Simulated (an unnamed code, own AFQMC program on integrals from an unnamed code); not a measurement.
# AlBr+ (quartet): AFQMC on the coupled-cluster ladder at distance Al1–Br2 = 2.820 Å, cc-pVDZ, part 2 of 2

unnamed code, Gaussian basis, and an in-house AFQMC program on its integrals; all values are calculated; cc-pVDZ, frozen cores. Earlier steps stand in the parts before.

## (9) CCSDT(Q) on UHF

Input file in.yaml:

```yaml
crystal:
  periodic: [false, false, false]
  atoms:
    - {symbol: Al, position_ang: [0.000000, 0.000000, 0.000000]}
    - {symbol: Br, position_ang: [0.000000, 0.000000, 2.820000]}
basis:
  gaussian: {orbitals: cc-pVDZ}
total_charge: 1
magnetization: {spin_polarized: true, initial_magnetization: 3}
correlation: {method: ccsdt_q, electrons: outside_noble_gas}
```

Run with:

```
> dft run in.yaml --threads 1 --pin off --events-out ev --progress --plain --max-ram 1382MiB
```

The program printed (excerpt; [...] marks lines left out):

```text
Functional definition: HF
  name "HF"
  cite "Fock, Z. Phys. 61, 126 (1930) doi:10.1007/BF01340294"
  parent pbe
[...]
832 factors; integrals over basis functions are off by at most 1.2e-7 eV
[...]
mean field -76571.15856680 eV, -2813.9381755345 hartree, gradient 1.9e-6 eV, S^2 3.759317; 18 other end points of the search recorded, 0 dependent functions left out
determinant -76571.15856680 eV, -2813.9381755345 hartree, with singles and doubles -76574.47893859 eV, -2814.0601969471 hartree
determinant -76571.06974887 eV, -2813.9349115358 hartree, with singles and doubles -76574.39064537 eV, -2814.0569522312 hartree
determinant -76569.87356335 eV, -2813.8909525288 hartree, with singles and doubles -76573.07618846 eV, -2814.0086468308 hartree
determinant -76569.78634502 eV, -2813.8877473143 hartree, with singles and doubles -76573.24214898 eV, -2814.0147457674 hartree
determinant -76568.76074803 eV, -2813.8500573201 hartree, with singles and doubles -76571.98324873 eV, -2813.9684820363 hartree
determinant -76571.15856680 eV, -2813.9381755345 hartree, with singles and doubles -76574.48011372 eV, -2814.0602401323 hartree
determinant -76571.06974887 eV, -2813.9349115358 hartree, with singles and doubles -76574.39144149 eV, -2814.0569814881 hartree
19 core orbitals not correlated: weight in the atoms' cores, before any rotation towards them, 1.000 or more for the frozen orbitals, at most 0.000 for the correlated occupied ones
reference -76571.15856680 eV, -2813.9381755345 hartree; 6, 3 occupied and 20, 23 virtual orbitals, 832 factors
second order -2.80354896 eV of doubles, -0.00000000 eV of singles
cycle   1  -3.17044619 eV  change   -3.7e-1 eV  update   5.4e-2
[...]
cycle  34  -3.42023056 eV  change   -3.3e-7 eV  update   2.9e-7
perturbative correction -0.01863121 eV, -0.0006846843 hartree
Total energy: -76574.59742857 eV, -2814.0645513738 hartree
```

It took 23 s on 1 thread of Intel Xeon Platinum 8259CL at 2.50GHz (Skylake/Cascade Lake), shared host.

From the report: ⟨S²⟩ of the determinant 3.759 (pure quartet: 3.75); correlation -3.4389 eV; T1 0.022; largest double amplitude 0.43.

## (10) Phaseless AFQMC, CISD trial on UHF

It reads the integrals that the CCSD(T) run on this determinant wrote.

Run with:

```
> afqmc ham --method phaseless --trial cisd --walkers 70 --populations 1 --least-time 40 --time-step 0.005 --steps-per-block 50 --equilibration-blocks 28 --max-blocks 300 --target-error 0.00036 --factor-cut 1e-05 --start spin_pure --seed 4173 --release-times 0.24,0.51,0.99,1.62,2.4 --release-step 0.03 --release-every 4 --taylor-order 6
```

The program printed:

```text
orbitals 26  electrons 6 3  factors 172 of 497
reference energy -2813.93817397 Eh
CCSD correlation -0.12206490 Eh in 16 cycles, weight of the determinant in the CISD state 0.9251
energy of the start -2814.060160 Eh
 block  time / (1/Eh)  mean weight  energy / Eh
     1     0.250  0.9994  -2814.059383
     2     0.500  1.0000  -2814.059863
     3     0.750  0.9999  -2814.060425
     4     1.000  0.9995  -2814.060218
     5     1.250  0.9999  -2814.059995
     6     1.500  0.9997  -2814.060381
     7     1.750  1.0006  -2814.061395
     8     2.000  1.0000  -2814.061644
     9     2.250  1.0006  -2814.060511
    10     2.500  0.9999  -2814.061133
    13     3.250  1.0004  -2814.062492
    17     4.250  1.0010  -2814.063640
    21     5.250  0.9998  -2814.063490
    25     6.250  1.0000  -2814.062372
    29     7.250  1.0003  -2814.062115
    33     8.250  1.0011  -2814.063161
    37     9.250  1.0002  -2814.062642
    41    10.250  1.0006  -2814.060274
    45    11.250  0.9995  -2814.064210
    49    12.250  0.9998  -2814.062544
    53    13.250  0.9988  -2814.062696
    57    14.250  1.0005  -2814.062602
    61    15.250  1.0017  -2814.064536
    65    16.250  1.0019  -2814.062577
    69    17.250  1.0012  -2814.061897
    73    18.250  0.9981  -2814.062914
    77    19.250  0.9978  -2814.061935
    81    20.250  0.9998  -2814.064130
    85    21.250  0.9997  -2814.064340
    89    22.250  1.0010  -2814.062952
    93    23.250  1.0009  -2814.061212
    97    24.250  0.9995  -2814.062876
   101    25.250  0.9954  -2814.071693
   105    26.250  0.9996  -2814.063096
   109    27.250  0.9991  -2814.062052
   113    28.250  1.0005  -2814.063077
   117    29.250  1.0019  -2814.062260
   121    30.250  0.9996  -2814.063835
   125    31.250  0.9998  -2814.062851
   129    32.250  0.9999  -2814.061037
   133    33.250  0.9999  -2814.063221
   137    34.250  0.9988  -2814.063457
   141    35.250  0.9984  -2814.064206
   145    36.250  1.0011  -2814.062943
   149    37.250  1.0027  -2814.061699
   153    38.250  1.0003  -2814.060976
   157    39.250  1.0008  -2814.063019
   161    40.250  0.9998  -2814.064707
   165    41.250  1.0001  -2814.063501
   169    42.250  1.0011  -2814.064068
   173    43.250  1.0020  -2814.060818
   177    44.250  1.0010  -2814.063927
   181    45.250  1.0022  -2814.062978
   185    46.250  1.0011  -2814.062464
blocks merged  error / Eh  count
     1  0.000106  160
     2  0.000125  80
     4  0.000144  40
     8  0.000144  20
    16  0.000142  10
released: time / (1/Eh)  energy / Eh  error  mean overlap
  0.24  -2814.063179  0.000259  0.9972
  0.51  -2814.063459  0.000364  0.9948
  0.99  -2814.063405  0.000299  0.9991
  1.62  -2814.063074  0.000248  1.0246
  2.40  -2814.063463  0.000241  1.0162
energy -2814.062771 +/- 0.000144 Eh
```

Energy -76574.5490 ± 0.0039 eV. Caveats: constraint bias not in the error.

## (11) Phaseless AFQMC, single-determinant trial on UHF

It reads the integrals that the CCSD(T) run on this determinant wrote.

Run with:

```
> afqmc ham --method phaseless --trial hf --walkers 140 --populations 1 --least-time 40 --time-step 0.005 --steps-per-block 20 --equilibration-blocks 112 --max-blocks 600 --target-error 0.00108 --factor-cut 1e-05 --start spin_pure --seed 5923 --taylor-order 6
```

The program printed:

```text
orbitals 26  electrons 6 3  factors 172 of 497
reference energy -2813.93817397 Eh
CCSD correlation -0.12206490 Eh in 16 cycles, weight of the determinant in the CISD state 0.9251
energy of the start -2813.938265 Eh
 block  time / (1/Eh)  mean weight  energy / Eh
     1     0.100  0.9995  -2813.958592
     2     0.200  1.0001  -2813.976042
     3     0.300  1.0019  -2813.995896
     4     0.400  1.0004  -2814.009871
     5     0.500  1.0005  -2814.018008
     6     0.600  1.0006  -2814.029561
     7     0.700  0.9996  -2814.027800
     8     0.800  0.9989  -2814.030155
     9     0.900  0.9998  -2814.035582
    10     1.000  1.0006  -2814.038110
    13     1.300  1.0009  -2814.039418
    25     2.500  0.9996  -2814.052816
    37     3.700  0.9977  -2814.052740
    49     4.900  0.9997  -2814.050080
    61     6.100  1.0006  -2814.074193
    73     7.300  0.9994  -2814.062217
    85     8.500  1.0003  -2814.056585
    97     9.700  1.0002  -2814.051358
   109    10.900  1.0016  -2814.071079
   121    12.100  0.9999  -2814.079024
   133    13.300  1.0007  -2814.069674
   145    14.500  1.0002  -2814.058183
   157    15.700  0.9987  -2814.058771
   169    16.900  1.0009  -2814.055790
   181    18.100  0.9995  -2814.052519
   193    19.300  1.0010  -2814.064970
   205    20.500  0.9990  -2814.063506
   217    21.700  1.0011  -2814.059563
   229    22.900  1.0005  -2814.063393
   241    24.100  0.9999  -2814.055277
   253    25.300  1.0000  -2814.060690
   265    26.500  1.0005  -2814.080807
   277    27.700  0.9992  -2814.056369
   289    28.900  1.0000  -2814.055999
   301    30.100  1.0012  -2814.052932
   313    31.300  0.9992  -2814.074720
   325    32.500  0.9991  -2814.057967
   337    33.700  1.0009  -2814.066571
   349    34.900  1.0003  -2814.064668
   361    36.100  1.0010  -2814.067269
   373    37.300  1.0000  -2814.066553
   385    38.500  0.9995  -2814.061213
   397    39.700  1.0008  -2814.054124
   409    40.900  1.0015  -2814.059418
   421    42.100  0.9996  -2814.051124
   433    43.300  1.0007  -2814.058568
   445    44.500  1.0006  -2814.066792
   457    45.700  1.0010  -2814.056833
   469    46.900  0.9992  -2814.043181
   481    48.100  1.0000  -2814.057753
   493    49.300  0.9996  -2814.063496
   505    50.500  1.0001  -2814.068914
blocks merged  error / Eh  count
     1  0.000440  400
     2  0.000584  200
     4  0.000761  100
     8  0.000954  50
    16  0.001050  25
    32  0.000982  12
energy -2814.062543 +/- 0.001050 Eh
```

Energy -76574.5428 ± 0.0286 eV. Caveats: constraint bias not in the error.

## (12) Free-projection AFQMC, CISD trial on UHF

It reads the integrals that the CCSD(T) run on this determinant wrote.

Run with:

```
> afqmc ham --method free --trial cisd --walkers 70 --time-step 0.03 --max-blocks 80 --target-error 0.00036 --factor-cut 1e-05 --seed 5812 --times 0,0.3,0.6,1.2,1.8,2.4,3.6,4.8,6 --taylor-order 8
```

The program printed:

```text
orbitals 26  electrons 6 3  factors 172 of 497
reference energy -2813.93817397 Eh
CCSD correlation -0.12206490 Eh in 16 cycles, weight of the determinant in the CISD state 0.9251
repeat  energy at the last time / Eh  error
    10  -2814.063752  0.000622
    20  -2814.063350  0.000395
    30  -2814.063426  0.000304
time / (1/Eh)  energy / Eh  error  mean overlap
  0.00  -2814.060333  0.000079  1.0821
  0.30  -2814.061639  0.000094  1.0888
  0.60  -2814.062232  0.000120  1.0921
  1.20  -2814.062791  0.000132  1.0917
  1.80  -2814.062928  0.000157  1.1046
  2.40  -2814.063125  0.000155  1.0927
  3.60  -2814.063582  0.000222  1.0802
  4.80  -2814.063063  0.000260  1.1089
  6.00  -2814.063383  0.000297  1.1113
energy -2814.063383 +/- 0.000297 Eh
```

Energy -76574.5656 ± 0.0081 eV. Caveats: remainder of the start not in the error.

## (13) All levels side by side

On the UHF determinant, counted from CCSDT(Q) (a yardstick, not exact):

```csv
level,energy (eV),from CCSDT(Q) (kJ/mol),statistical error (kJ/mol)
HF,-76571.1585,+331.8,
MP2,-76573.9621,+61.3,
CCSD,-76574.4801,+11.3,
CCSD(T),-76574.5419,+5.4,
CCSDT(Q),-76574.5974,0.0,
"Phaseless AFQMC, CISD trial, step 0.005, 70 walkers",-76574.5490,+4.7,0.4
"Phaseless AFQMC, single-determinant trial, step 0.005, 140 walkers",-76574.5428,+5.3,2.8
"Free-projection AFQMC, CISD trial, step 0.03, 70 walkers",-76574.5656,+3.1,0.8
```

The functionals' totals stand on their own zeros and serve differences with other points: PBE -76615.959 eV; r2SCAN -76629.077 eV; PBE0 -76619.030 eV; B3LYP -76631.433 eV; wB97M-V -76625.675 eV; B2PLYP -76615.323 eV.

## (14) What came out

This closing draws on all 2 parts.

| quantity | value |
| --- | --- |
| CCSD(T) on UHF from CCSDT(Q) | +5.4 kJ/mol |
| Phaseless AFQMC, CISD trial on UHF from CCSDT(Q) | +4.7 ± 0.4 kJ/mol |
| Phaseless AFQMC, single-determinant trial on UHF from CCSDT(Q) | +5.3 ± 2.8 kJ/mol |
| Free-projection AFQMC, CISD trial on UHF from CCSDT(Q) | +3.1 ± 0.8 kJ/mol |

On UHF the phaseless walk with the CISD trial lies +4.7 kJ/mol from CCSDT(Q), 12 times its error bar. Free projection has no constraint; at the last time it gives +3.1 ± 0.8 kJ/mol, and from a start that isn't spin pure other spins can mix in. Error bars are statistical and leave out the constraint, the time step and what remains of the start.
